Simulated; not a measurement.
# Sc3CoC4: a trial structure relaxed

Aim: relax Sc3CoC4 from this start, structure reported for this formula (Immm, No. 71), and see where it ends.

Method: DFT PBE, scalar-relativistic, plane waves, PAW.

## 1. Starting point

It takes space group Immm (No. 71, orthorhombic). The conventional cell has a = 3.393 Å, b = 4.369 Å, c = 11.985 Å, α = 90.00°, β = 90.00°, γ = 90.00°. Sc (site symmetry mmm) has 8 C at 2.38 Å in its first shell of neighbours. Sc (site symmetry mm2) has 6 C at 2.36 Å in its first shell of neighbours. Around Co (site symmetry mmm) lie 4 C at 2.09 Å. 

Coordinates:

```xyz
8
Lattice="-1.6967 2.1843 5.9925 1.6967 -2.1843 5.9925 1.6967 2.1843 -5.9925" Properties=species:S:1:pos:R:3 pbc="T T T"
Sc    0.0000    2.1843    0.0000
Sc    0.0000    0.0000    9.7314
Sc    0.0000    0.0000    2.2537
Co    1.6967    0.0000    0.0000
C     1.6967    1.4574    1.4957
C     0.0000    0.7270    7.4883
C     0.0000    0.7270    4.4968
C     1.6967    1.4574   -1.4957
```

## 2. A first look at the start

Input file input.yaml:

```yaml
crystal:
  lattice:
    - [-1.69675, 2.18435, 5.99255]
    - [1.69675, -2.18435, 5.99255]
    - [1.69675, 2.18435, -5.99255]
  atoms:
    - { symbol: Sc, position: [0.5, 0.0, 0.5] }
    - { symbol: Sc, position: [0.81196, 0.81196, 0.0] }
    - { symbol: Sc, position: [0.18804, 0.18804, 0.0] }
    - { symbol: Co, position: [0.0, 0.5, 0.5], spin: 3.0 }
    - { symbol: C, position: [0.4584, 0.6248, 0.8336] }
    - { symbol: C, position: [0.7912, 0.6248, 0.1664] }
    - { symbol: C, position: [0.5416, 0.3752, 0.1664] }
    - { symbol: C, position: [0.2088, 0.3752, 0.8336] }
basis:
  ecutwfc: 420
kpoints:
  mp_grid: { grid: [6, 6, 6] }
hamiltonian:
  xc: pbe
scf:
  occupations: { method: gaussian, width: 0.1 }
  lower_state_search: "off"
output:
  forces: true
  stress: true
  eigenvalues: true
  populations: true
magnetization:
  spin_polarized: true
```

Command:

```console
$ dft run input.yaml --threads 1 --pin off --max-ram 2560MiB --backend cpu --events-out ev --progress --plain --runs-dir out
```

What it wrote, cut to the lines that bear on the results:

```text
[...]
SCF converged after 20 iterations
Magnetization: 0.0000 μB (33.0000 up, 33.0000 down)
Absolute magnetization: 0.0000 μB (∫|ρ↑−ρ↓|, with the PAW one-centre terms)
Spin contamination: 0.0000 ħ² per cell (⟨S²⟩ above its minimum at these occupations)
[...]
Free energy (F): -12541.027190 eV
[...]
E sigma→0 (E₀):  -12541.015757 eV
Entropy (-TS):   -0.022866 eV (-2.858 meV/atom)
Fermi energy:    13.449251 eV
[...]
--- Forces (eV/Å), atoms counted from 1 ---
  atom   1  Sc     0.00000000     0.00000000     0.00000000
  atom   2  Sc     0.00000000     0.00000000     0.03183216
  atom   3  Sc     0.00000000     0.00000000    -0.03183216
  atom   4  Co     0.00000000     0.00000000    -0.00000000
  atom   5  C      0.00000000     0.05254870    -0.17083290
  atom   6  C      0.00000000    -0.05254870    -0.17083290
  atom   7  C      0.00000000    -0.05254870     0.17083290
  atom   8  C      0.00000000     0.05254870     0.17083290
[...]
--- Stress (GPa, compression-positive) ---
        1.669594       0.000000       0.000000
        0.000000      -1.503051       0.000000
        0.000000       0.000000      -0.539656
  P = ⅓ Tr σ = -0.1244 GPa (-1.244 kbar)
--- Band table (eV; the first three rows and the last of 92) ---
[...]
--- Löwdin populations: 8 sites ---
  site symbol       q [e]    m [muB]
     0     Sc     10.3097     0.0000
     1     Sc     10.2499    -0.0000
     2     Sc     10.2499    -0.0000
     3     Co     16.3723     0.0000
     4      C      4.6215    -0.0000
     5      C      4.6215    -0.0000
     6      C      4.6215    -0.0000
     7      C      4.6215    -0.0000
  spilling = 0.005029 (of n_electrons = 66.000000)
```

It took 48 s on 1 thread of Arm Neoverse V1, shared host; peak memory 0.54 GiB.

Per atom:

```
atom  Löwdin electrons
 Sc1             10.31
 Sc2             10.25
 Sc3             10.25
 Co4             16.37
  C5              4.62
  C6              4.62
  C7              4.62
  C8              4.62
```

The Löwdin counts miss 0.33 of the 66 electrons, which the atomic orbitals do not span, so they are no charges.

From the probe: pressure -0.1 GPa, largest force 0.18 eV/Å, gap on this mesh none (metal). By this gap the next run takes a mesh of 14×14×14.

[end of part 1 of 2]
